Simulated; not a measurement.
# CdTe: interstitial O

What does interstitial O do to the electrons of CdTe? The defect is relaxed in a supercell and its densities are compared with the perfect crystal's.

Program: an electronic-structure code. Level of theory: DFT PBE, scalar-relativistic, plane waves, PAW. These are calculated values, not measurements.

### 1 The structure to begin with

Symmetry: P3_121, No. 152, trigonal system. Conventional cell: a = 4.624 Å, b = 4.624 Å, c = 10.500 Å, α = 90.00°, β = 90.00°, γ = 120.00°. Cd (site symmetry 2) is surrounded by 4 Te at 2.89 to 2.91 Å. Te (site symmetry 2) has 4 Cd at 2.89 to 2.91 Å as nearest neighbours.

Structure file:

```
CELL_PARAMETERS angstrom
13.87208 0.00000 0.00000
-6.93604 12.01357 0.00000
0.00000 0.00000 10.50007
ATOMIC_POSITIONS crystal
Cd 0.16871 0.00000 0.33333
Cd 0.16871 0.33333 0.33333
Cd 0.16871 0.66667 0.33333
Cd 0.50204 0.00000 0.33333
Cd 0.50204 0.33333 0.33333
Cd 0.50204 0.66667 0.33333
Cd 0.83537 0.00000 0.33333
Cd 0.83537 0.33333 0.33333
Cd 0.83537 0.66667 0.33333
Cd 0.00000 0.16871 0.66667
Cd 0.00000 0.50204 0.66667
Cd 0.00000 0.83537 0.66667
Cd 0.33333 0.16871 0.66667
Cd 0.33333 0.50204 0.66667
Cd 0.33333 0.83537 0.66667
Cd 0.66667 0.16871 0.66667
Cd 0.66667 0.50204 0.66667
Cd 0.66667 0.83537 0.66667
Cd 0.16463 0.16463 0.00000
Cd 0.16463 0.49796 0.00000
Cd 0.16463 0.83129 0.00000
Cd 0.49796 0.16463 0.00000
Cd 0.49796 0.49796 0.00000
Cd 0.49796 0.83129 0.00000
Cd 0.83129 0.16463 0.00000
Cd 0.83129 0.49796 0.00000
Cd 0.83129 0.83129 0.00000
Te 0.16755 0.00000 0.83333
Te 0.16755 0.33333 0.83333
Te 0.16755 0.66667 0.83333
Te 0.50088 0.00000 0.83333
Te 0.50088 0.33333 0.83333
Te 0.50088 0.66667 0.83333
Te 0.83421 0.00000 0.83333
Te 0.83421 0.33333 0.83333
Te 0.83421 0.66667 0.83333
Te 0.00000 0.16755 0.16667
Te 0.00000 0.50088 0.16667
Te 0.00000 0.83421 0.16667
Te 0.33333 0.16755 0.16667
Te 0.33333 0.50088 0.16667
Te 0.33333 0.83421 0.16667
Te 0.66667 0.16755 0.16667
Te 0.66667 0.50088 0.16667
Te 0.66667 0.83421 0.16667
Te 0.16579 0.16579 0.50000
Te 0.16579 0.49912 0.50000
Te 0.16579 0.83245 0.50000
Te 0.49912 0.16579 0.50000
Te 0.49912 0.49912 0.50000
Te 0.49912 0.83245 0.50000
Te 0.83245 0.16579 0.50000
Te 0.83245 0.49912 0.50000
Te 0.83245 0.83245 0.50000
```

The runs take a perfect supercell of 54 atoms; the defect goes to fractional position (0.250, 0.083, 0.500).

### 2 The perfect supercell

input.yaml reads:

```yaml
crystal:
  lattice:
    - [13.872079, 0.0, 0.0]
    - [-6.936039, 12.013573, 0.0]
    - [0.0, 0.0, 10.500072]
  atoms:
    - { symbol: Cd, position: [0.168706, 0.0, 0.333333] }
    - { symbol: Cd, position: [0.168706, 0.333333, 0.333333] }
    - { symbol: Cd, position: [0.168706, 0.666667, 0.333333] }
    - { symbol: Cd, position: [0.502039, 0.0, 0.333333] }
    - { symbol: Cd, position: [0.502039, 0.333333, 0.333333] }
    - { symbol: Cd, position: [0.502039, 0.666667, 0.333333] }
    - { symbol: Cd, position: [0.835372, 0.0, 0.333333] }
    - { symbol: Cd, position: [0.835372, 0.333333, 0.333333] }
    - { symbol: Cd, position: [0.835372, 0.666667, 0.333333] }
    - { symbol: Cd, position: [0.0, 0.168706, 0.666667] }
    - { symbol: Cd, position: [0.0, 0.502039, 0.666667] }
    - { symbol: Cd, position: [0.0, 0.835372, 0.666667] }
    - { symbol: Cd, position: [0.333333, 0.168706, 0.666667] }
    - { symbol: Cd, position: [0.333333, 0.502039, 0.666667] }
    - { symbol: Cd, position: [0.333333, 0.835372, 0.666667] }
    - { symbol: Cd, position: [0.666667, 0.168706, 0.666667] }
    - { symbol: Cd, position: [0.666667, 0.502039, 0.666667] }
    - { symbol: Cd, position: [0.666667, 0.835372, 0.666667] }
    - { symbol: Cd, position: [0.164628, 0.164628, 0.0] }
    - { symbol: Cd, position: [0.164628, 0.497961, 0.0] }
    - { symbol: Cd, position: [0.164628, 0.831294, 0.0] }
    - { symbol: Cd, position: [0.497961, 0.164628, 0.0] }
    - { symbol: Cd, position: [0.497961, 0.497961, 0.0] }
    - { symbol: Cd, position: [0.497961, 0.831294, 0.0] }
    - { symbol: Cd, position: [0.831294, 0.164628, 0.0] }
    - { symbol: Cd, position: [0.831294, 0.497961, 0.0] }
    - { symbol: Cd, position: [0.831294, 0.831294, 0.0] }
    - { symbol: Te, position: [0.167548, 0.0, 0.833333] }
    - { symbol: Te, position: [0.167548, 0.333333, 0.833333] }
    - { symbol: Te, position: [0.167548, 0.666667, 0.833333] }
    - { symbol: Te, position: [0.500881, 0.0, 0.833333] }
    - { symbol: Te, position: [0.500881, 0.333333, 0.833333] }
    - { symbol: Te, position: [0.500881, 0.666667, 0.833333] }
    - { symbol: Te, position: [0.834214, 0.0, 0.833333] }
    - { symbol: Te, position: [0.834214, 0.333333, 0.833333] }
    - { symbol: Te, position: [0.834214, 0.666667, 0.833333] }
    - { symbol: Te, position: [0.0, 0.167548, 0.166667] }
    - { symbol: Te, position: [0.0, 0.500881, 0.166667] }
    - { symbol: Te, position: [0.0, 0.834214, 0.166667] }
    - { symbol: Te, position: [0.333333, 0.167548, 0.166667] }
    - { symbol: Te, position: [0.333333, 0.500881, 0.166667] }
    - { symbol: Te, position: [0.333333, 0.834214, 0.166667] }
    - { symbol: Te, position: [0.666667, 0.167548, 0.166667] }
    - { symbol: Te, position: [0.666667, 0.500881, 0.166667] }
    - { symbol: Te, position: [0.666667, 0.834214, 0.166667] }
    - { symbol: Te, position: [0.165786, 0.165786, 0.5] }
    - { symbol: Te, position: [0.165786, 0.499119, 0.5] }
    - { symbol: Te, position: [0.165786, 0.832452, 0.5] }
    - { symbol: Te, position: [0.499119, 0.165786, 0.5] }
    - { symbol: Te, position: [0.499119, 0.499119, 0.5] }
    - { symbol: Te, position: [0.499119, 0.832452, 0.5] }
    - { symbol: Te, position: [0.832452, 0.165786, 0.5] }
    - { symbol: Te, position: [0.832452, 0.499119, 0.5] }
    - { symbol: Te, position: [0.832452, 0.832452, 0.5] }
basis:
  ecutwfc: 420
  fft_grid_basis: typed
kpoints:
  mp_grid: { grid: [3, 3, 1] }
hamiltonian:
  xc: pbe
  pseudopotentials: { kind: paw }
scf:
  occupations: { method: gaussian, width: 0.05 }
output:
  forces: true
  stress: false
  eigenvalues: true
  bader: false
  write_density: true
  volumetric_format: npy
```

The run is started by

```
> dft run input.yaml --threads 8 --pin off --max-ram 16384MiB --backend cpu --events-out ev --progress --plain --runs-dir out
```

Output, cut to the lines that bear on the results:

```text
Warning: the atoms were moved onto the symmetric positions of the space group found under crystal.symmetry.tolerance 1.0e-5 (fractional; no operation is sought that the atoms, as they stand in a round, miss by more than twice it, and no atom is moved by as much as it), and the run uses [...]
Warning: RAYON_NUM_THREADS=8 ignored (pool sized by the plan → 8); use --threads N
[...]
Pseudopotentials: kind: paw
Pseudopotential: Cd, paw, valence charge 20, recommended cutoff 420 eV (normal), Cd.paw
Pseudopotential: Te, paw, valence charge 16, recommended cutoff 420 eV (normal), Te.paw
Functional definition: PBE
[...]
Crystal: 54 atoms, lattice volume = 1749.871 Å³
Basis set: ecut = 420 eV, 34145 PW (Γ), exchange–correlation on 192×192×144 points (8 copies of the dense FFT grid, shifted against one another)
[...]
SCF iter   7: F=-411347.693443 eV  HF=-411347.693443 eV  |F-HF|=1.75e-9  |Δ(HF+E_count)|=   8.25e-8  Δρ=5.52e-7  dr2=4.81e-9  ethr=1.03e-11  ⟨swp⟩=12.0  Hψ=7510  notcnv=0
[...]
SCF converged after 7 iterations
Free energy (F): -411347.693443 eV
[...]
E sigma→0 (E₀):  -411347.687717 eV
Entropy (-TS):   -0.011451 eV (-0.212 meV/atom)
Fermi energy:    8.224600 eV
[...]
--- Forces (eV/Å), atoms counted from 1 ---
  atom   1  Cd    -0.00152249     0.00000000     0.00000000
  atom   2  Cd    -0.00152249     0.00000000     0.00000000
  atom   3  Cd    -0.00152249     0.00000000     0.00000000
  atom   4  Cd    -0.00152249     0.00000000    -0.00000000
  atom   5  Cd    -0.00152249     0.00000000    -0.00000000
  atom   6  Cd    -0.00152249     0.00000000    -0.00000000
  atom   7  Cd    -0.00152249     0.00000000    -0.00000000
  atom   8  Cd    -0.00152249     0.00000000    -0.00000000
[...]
--- Band table (eV) ---
[...]
```

Run time: 19 s. Hardware: 8 threads of AMD EPYC 9R45 (Zen 5), shared host; peak memory 9.8 GiB.

### 3 Relaxing the defect cell


input.yaml: that of step 2 with these lines changed.

```diff
@@ -6,3 +6,3 @@
   atoms:
-    - { symbol: Cd, position: [0.168706, 0.0, 0.333333] }
+    - { symbol: Cd, position: [0.1698976677, 0.0007842842, 0.336514122], spin: 0.5 }
     - { symbol: Cd, position: [0.168706, 0.333333, 0.333333] }
@@ -18,3 +18,3 @@
     - { symbol: Cd, position: [0.0, 0.835372, 0.666667] }
-    - { symbol: Cd, position: [0.333333, 0.168706, 0.666667] }
+    - { symbol: Cd, position: [0.3322699745, 0.1687643238, 0.6665557195], spin: 0.5 }
     - { symbol: Cd, position: [0.333333, 0.502039, 0.666667] }
@@ -51,6 +51,6 @@
     - { symbol: Te, position: [0.666667, 0.834214, 0.166667] }
-    - { symbol: Te, position: [0.165786, 0.165786, 0.5] }
+    - { symbol: Te, position: [0.1662973847, 0.1654260189, 0.502551058], spin: 0.5 }
     - { symbol: Te, position: [0.165786, 0.499119, 0.5] }
-    - { symbol: Te, position: [0.165786, 0.832452, 0.5] }
-    - { symbol: Te, position: [0.499119, 0.165786, 0.5] }
+    - { symbol: Te, position: [0.166956619, 0.8339436019, 0.5009201518] }
+    - { symbol: Te, position: [0.4996954074, 0.1652034514, 0.495407182] }
     - { symbol: Te, position: [0.499119, 0.499119, 0.5] }
@@ -60,2 +60,5 @@
     - { symbol: Te, position: [0.832452, 0.832452, 0.5] }
+    - { symbol: O, position: [0.2507764365, 0.0828118767, 0.5003081457], spin: 0.5 }
+magnetization:
+  spin_polarized: true
 basis:
@@ -73,5 +76,10 @@
   stress: false
-  eigenvalues: true
+  eigenvalues: false
   bader: false
-  write_density: true
+  write_density: false
   volumetric_format: npy
+  populations: true
+relax:
+  adjacent_minimum: "off"
+  max_steps: 30
+  f_tol: 0.05
```

The run is started by

```
> dft run input.yaml --threads 8 --pin off --max-ram 16384MiB --backend cpu --events-out ev --progress --plain --runs-dir out
```

Output:

```text
settings of this run that can trade accuracy for cost: output.eigenvalues: false. Do not mix this run's numbers with those of runs without the same settings; the input reference describes each key
Warning: RAYON_NUM_THREADS=8 ignored (pool sized by the plan → 8); use --threads N
Engine: dft, x86_64-unknown-linux-gnu
Pseudopotentials: kind: paw
Pseudopotential: Cd, paw, valence charge 20, recommended cutoff 420 eV (normal), Cd.paw
Pseudopotential: Te, paw, valence charge 16, recommended cutoff 420 eV (normal), Te.paw
Pseudopotential: O, paw, valence charge 6, recommended cutoff 420 eV (normal), O.paw
Functional definition: PBE
  parameter kappa = 0.804
  parameter beta = 0.06672455060314922
  exchange = pbe_x(kappa = kappa, mu = beta*pi^2/3)
  correlation = pbe_c(beta = beta)
Crystal: 55 atoms, lattice volume = 1749.871 Å³
Basis set: ecut = 420 eV, 34145 PW (Γ), exchange–correlation on 192×192×144 points (8 copies of the dense FFT grid, shifted against one another)
Bands: 588, of which v1, the nominal top of the filled ones, is band 489 counted from 1 (488 counted from 0)
Symmetry: 1 space group operations
Space group: P1 (ITA 1), of the structure as read, at distance tolerance 1.2e-4 Å
Magnetic group: BNS 1.1 (UNI 1), of the structure as read, at distance tolerance 1.2e-4 Å
k-points: 5 of 9 (time reversal used)
Non-local potential: Cd, projectors of the file, l = 0: 3, l = 1: 2, l = 2: 2, l = 3: 1
Non-local potential: Te, projectors of the file, l = 0: 2, l = 1: 2, l = 2: 2, l = 3: 2
Non-local potential: O, projectors of the file, l = 0: 2, l = 1: 2, l = 2: 1
PAW form: soft (Blöchl's): semilocal exchange-correlation on the pseudo side does not see the compensation charge
PAW one-centre angular grid: Cd, 590 points (default); XC on 64 Gauss nodes
PAW one-centre angular grid: Te, 590 points (default); XC on 64 Gauss nodes
PAW one-centre angular grid: O, 110 points (default); XC on 64 Gauss nodes
Initial density: superposition of atomic densities (chi_scale 0.1, normalization cell, long waves kept (reshape's long-wave potential 0.57 eV rms))
Starting moments: Σ|m| = 2 μB on 4 of 55 sites
Initial wavefunctions: pseudopotential atomic-orbital guess
Functional: x = pbe(κ = 0.804, μ = 0.2195149727645171), c = pbe(β = 0.06672455060314922)
SCF iter   1: F=—  HF=-411930.321103 eV  |F-HF|=—  |Δ(HF+E_count)|=         —  Δρ=3.37e-2 (↑3.37e-2 ↓2.76e-2)  dr2=1.93e2  dr2_m=6.98e-1  M=0.188 μB ∫|m|=0.379 μB  β_m=0.30  ethr=3.10e-3  ⟨swp⟩=6.0  Hψ=20862  notcnv=0  defer=401
preconditioner: auto → Kerker (q_TF=auto, 2.476 Å⁻¹)  [metal: Δε(μ)=0.014 eV  Ē_g=10.510 eV  σ=0.050 eV  W_gap=0.15  n_scr=464 (ndim 8)  ℏωp=19.7 eV  f_vac=0.044  D(μ)=21.55/eV (n_scr^D=82)]
spin=Collinear: Kerker preconditioning applied to the charge; magnetization (m = ρ↑ − ρ↓) channel mixes plain (no charge-response kernel on spin).
SCF iter   2: F=—  HF=-411918.931598 eV  |F-HF|=—  |Δ(HF+E_count)|=    1.14e1  Δρ=1.42e-2 (↑1.34e-2 ↓1.42e-2)  dr2=2.95e1  dr2_m=3.48e-1  M=0.222 μB ∫|m|=0.346 μB  β_m=0.30  ethr=3.10e-3  ⟨swp⟩=4.3  Hψ=10103  notcnv=0  defer=888
preconditioner: auto → Resta (q_TF=auto, 2.476 Å⁻¹)  ε∞=4.4  [insulator: Δε(μ)=0.056 eV  Ē_g=10.616 eV  σ=0.050 eV  W_gap=0.57  n_scr=464 (ndim 8)  ℏωp=19.7 eV  f_vac=0.046  D(μ)=4.22/eV (n_scr^D=8)  ε∞_Penn≈4.4]
spin=Collinear: Resta preconditioning applied to the charge; magnetization (m = ρ↑ − ρ↓) channel mixes plain (no charge-response kernel on spin).
SCF iter   3: F=—  HF=-411914.362740 eV  |F-HF|=—  |Δ(HF+E_count)|=    4.57e0  Δρ=8.35e-3 (↑8.35e-3 ↓8.22e-3)  dr2=1.19e1  dr2_m=1.76e-1  M=0.222 μB ∫|m|=0.322 μB  β_m=0.30  ethr=3.02e-3  ⟨swp⟩=2.3  Hψ=9302  notcnv=0  defer=921
SCF iter   4: F=—  HF=-411911.643616 eV  |F-HF|=—  |Δ(HF+E_count)|=    2.72e0  Δρ=5.07e-3 (↑5.07e-3 ↓4.33e-3)  dr2=1.66e0  dr2_m=9.82e-2  M=0.203 μB ∫|m|=0.279 μB  β_m=0.30  ethr=1.22e-3  ⟨swp⟩=3.0  Hψ=9347  notcnv=0  defer=930
[... 137 lines left out ...]
    - { symbol: Te, position: [0.16022616540877524, 0.3404507147404061, 0.8426253850575136] }
    - { symbol: Te, position: [0.16565777686313216, 0.66392900164095, 0.8352324678662942] }
    - { symbol: Te, position: [0.4935883434465149, -2.42045293674206e-5, 0.8364817587664901] }
    - { symbol: Te, position: [0.48430869635648266, 0.32881547688449286, 0.8264558999889309] }
    - { symbol: Te, position: [0.5029730837978894, 0.6723188225421912, 0.8361644268167208] }
    - { symbol: Te, position: [0.831730058186791, 0.001727887804581637, 0.8315927361116334] }
    - { symbol: Te, position: [0.8347072806425051, 0.33586568274067363, 0.8360380371402553] }
    - { symbol: Te, position: [0.8306276714175084, 0.6663337105553497, 0.8352548167325857] }
    - { symbol: Te, position: [0.0033411464247176392, 0.1570665790902623, 0.16114471823027623] }
    - { symbol: Te, position: [0.0006355281277292124, 0.5039772832737748, 0.17324957351567155] }
    - { symbol: Te, position: [-0.00472253856130056, 0.8214998447464328, 0.16128326022078077] }
    - { symbol: Te, position: [0.33726072231764304, 0.17073723571087523, 0.16800878553354923] }
    - { symbol: Te, position: [0.3408486075111866, 0.5039287653683079, 0.16437888910149967] }
    - { symbol: Te, position: [0.334611962787889, 0.8374812449085512, 0.16846457294761133] }
    - { symbol: Te, position: [0.6696670740424024, 0.16890709647677166, 0.1611937852794125] }
    - { symbol: Te, position: [0.6656683038200519, 0.49783580637329217, 0.17108964240733407] }
    - { symbol: Te, position: [0.6702386650881709, 0.8369683000221985, 0.16814771154143315] }
    - { symbol: Te, position: [0.1917776402336514, 0.2188576999577553, 0.5312732919415571] }
    - { symbol: Te, position: [0.16954320709116716, 0.497430493412354, 0.501132583218614] }
    - { symbol: Te, position: [0.16547560518460858, 0.8253845726535287, 0.5056381476958738] }
    - { symbol: Te, position: [0.5105648124956772, 0.17453983651390295, 0.5002326750716294] }
    - { symbol: Te, position: [0.508121566206437, 0.5111523193832441, 0.5078017772007796] }
    - { symbol: Te, position: [0.5047270766517303, 0.8380997123304085, 0.4961849936128091] }
    - { symbol: Te, position: [0.8298098389259554, 0.16941271180266568, 0.4985910016407304] }
    - { symbol: Te, position: [0.8320563491333881, 0.5005447024433513, 0.5037776958222415] }
    - { symbol: Te, position: [0.8398440828203273, 0.839088627636062, 0.5011032905926874] }
    - { symbol: O, position: [0.18149264372750426, 0.07416203529475518, 0.4888012684524058] }
--- Löwdin populations: 55 sites ---
  site symbol       q [e]    m [muB]
     0     Cd     18.8368     0.0000
     1     Cd     18.9235     0.0000
     2     Cd     18.8993     0.0000
     3     Cd     18.9027     0.0000
     4     Cd     18.9045     0.0000
     5     Cd     18.8992     0.0000
     6     Cd     18.8984    -0.0000
     7     Cd     18.8973     0.0000
     8     Cd     18.9018    -0.0000
     9     Cd     18.9207     0.0000
    10     Cd     18.9023     0.0000
    11     Cd     18.8937     0.0000
    12     Cd     18.8564     0.0000
    13     Cd     18.9043     0.0000
    14     Cd     18.9116     0.0000
    15     Cd     18.9003     0.0000
    16     Cd     18.9056     0.0000
    17     Cd     18.8998    -0.0000
    18     Cd     18.8966     0.0000
    19     Cd     18.8959     0.0000
    20     Cd     18.8971     0.0000
    21     Cd     18.9118     0.0000
    22     Cd     18.9068     0.0000
    23     Cd     18.8998     0.0000
    24     Cd     18.9012    -0.0000
    25     Cd     18.9007    -0.0000
    26     Cd     18.8975    -0.0000
    27     Te     16.8572    -0.0000
    28     Te     16.8494    -0.0000
    29     Te     16.8796    -0.0000
    30     Te     16.9003    -0.0000
    31     Te     16.8405    -0.0000
    32     Te     16.8857    -0.0000
    33     Te     16.8943    -0.0000
    34     Te     16.8894     0.0000
    35     Te     16.8924    -0.0000
    36     Te     16.8969     0.0000
    37     Te     16.9000     0.0000
    38     Te     16.8792     0.0000
    39     Te     16.8695     0.0000
    40     Te     16.9001     0.0000
    41     Te     16.8807     0.0000
    42     Te     16.8746    -0.0000
    43     Te     16.8965     0.0000
    44     Te     16.8847    -0.0000
    45     Te     16.0029    -0.0000
    46     Te     16.8865     0.0000
    47     Te     16.9202     0.0000
    48     Te     16.8471    -0.0000
    49     Te     16.8680    -0.0000
    50     Te     16.8831     0.0000
    51     Te     16.8909     0.0000
    52     Te     16.8810    -0.0000
    53     Te     16.8772     0.0000
    54      O      6.9867    -0.0000
  spilling = 0.005951 (of n_electrons = 978.000000)
settings of this run that can trade accuracy for cost: output.eigenvalues: false. Do not mix this run's numbers with those of runs without the same settings; the input reference describes each key
```

Wall time 22 min (8 threads of AMD EPYC 9R45 (Zen 5), shared host); peak memory 12 GiB.

```csv
step,energy from step 1 (eV),largest force component (eV/Å)
1,0.000,2.272
2,-0.803,0.739
3,-1.135,0.787
4,-1.338,0.427
5,-1.420,0.373
6,-1.504,0.334
7,-1.563,0.450
8,-1.615,0.231
9,-1.620,0.514
10,-1.650,0.078
11,-1.661,0.196
12,-1.672,0.172
13,-1.686,0.117
14,-1.696,0.089
15,-1.703,0.068
16,-1.690,0.186
17,-1.706,0.039
```

[end of part 1 of 3]
